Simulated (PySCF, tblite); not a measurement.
# MePhSiCl2: infrared bands and NMR shifts

Aim: predict the infrared bands and NMR shifts of MePhSiCl2 (`C[Si](Cl)(Cl)c1ccccc1`).

Programs: tblite 0.8.0 and PySCF 2.14.0, with density-fitted response routines of our own. Each step states its level of theory. These are calculated values for one molecule in the gas phase, unless marked as measured. Atoms are numbered from 0 throughout.

## 1. The starting structure

18 atoms, charge 0, multiplicity 1; geometry from: GFN2-xTB.

Bonds of the start (Å): C0–Si1 1.90, Si1–Cl2 2.03, Si1–Cl3 2.03, Si1–C4 1.89, C4–C5 1.39, C5–C6 1.38, C6–C7 1.38, C7–C8 1.38, C8–C9 1.38, C9–C4 1.39, C0–H10 1.09, C0–H11 1.09, C0–H12 1.09, C5–H13 1.08, C6–H14 1.08, C7–H15 1.08, C8–H16 1.08, C9–H17 1.08.

## 2. Harmonic vibrations with GFN2-xTB

The job: settings as JSON, then the geometry in Å.

```
{"job": {"kind": "ir", "xc": "GFN2-xTB", "basis": "xTB"}, "charge": 0, "multiplicity": 1}
C     -2.850686    -0.112236    -0.812970
Si    -1.772843    -0.083934     0.755194
Cl    -2.259003     1.555096     1.858748
Cl    -2.165420    -1.741649     1.863108
C      0.074064    -0.016795     0.347876
C      0.621434     1.140071    -0.206056
C      1.964977     1.213284    -0.522058
C      2.791861     0.126600    -0.290567
C      2.265748    -1.030705     0.257389
C      0.920499    -1.100530     0.571783
H     -2.675914     0.766654    -1.426615
H     -2.638784    -0.986726    -1.421153
H     -3.907767    -0.131822    -0.560752
H     -0.014427     1.995061    -0.384336
H      2.368718     2.120250    -0.948107
H      3.842485     0.182318    -0.535282
H      2.905813    -1.881293     0.441557
H      0.520486    -2.007327     1.000584
```

**Question.** This job is followed by: GIAO PBE0/pcSseg-1 NMR shielding, non-relativistic, gas phase. Predict these results of the whole session: strongest single infrared mode (GFN2-xTB); zero-point energy (GFN2-xTB); 13C shifts against TMS (PBE0/pcSseg-1, means over atoms taken as alike); 1H shifts against TMS (PBE0/pcSseg-1, means over atoms taken as alike); 29Si shifts against TMS (PBE0/pcSseg-1); 35Cl shifts against HCl (PBE0/pcSseg-1, means over atoms taken as alike).

**Answer**, as computed:

| quantity | value |
| --- | --- |
| strongest single infrared mode (GFN2-xTB) | 836 cm⁻¹, 117 km/mol |
| zero-point energy (GFN2-xTB) | 80.4 kcal/mol |
| 13C shifts against TMS (PBE0/pcSseg-1, means over atoms taken as alike) | 141.7, 138.8, 136.8, 133.3, 10.7 ppm |
| 1H shifts against TMS (PBE0/pcSseg-1, means over atoms taken as alike) | 7.88, 7.75, 7.72, 0.77 ppm |
| 29Si shifts against TMS (PBE0/pcSseg-1) | 28.2 ppm |
| 35Cl shifts against HCl (PBE0/pcSseg-1, means over atoms taken as alike) | 64 ppm |
| measured, and computed on the same scale | Si1 δ 18.8, 28.2 ppm |

**Reading.** All 48 modes are real, so the xTB geometry is a minimum. The strongest single mode, at 836 cm⁻¹, moves mainly H12, H11 and C0. GFN2-xTB is a fitted tight-binding method: band positions and strengths are rough. Its intensities can rank the bands wrongly. The one measured 29Si shift is missed by +9.4 ppm (computed less measured, unscaled). Vibration, temperature and solvent are missing from the calculation, and it holds one conformer, so part of the miss against the measured shifts is not the functional's. NICS(1)zz of -29 ppm above the planar ring from C4 marks a diatropic (aromatic) ring current.

**Sources of the measured values.**

U. Herzog, Habilitationsschrift, TU Bergakademie Freiberg, 2002/2003 reports, for a solution: 29Si shift of Si1 against TMS 18.8 ppm.

Timing: one of the runs behind this, the PBE0/pcSseg-1 NMR shielding run (18 atoms in its input), took 49 s (wall time) on one thread (processor not recorded).
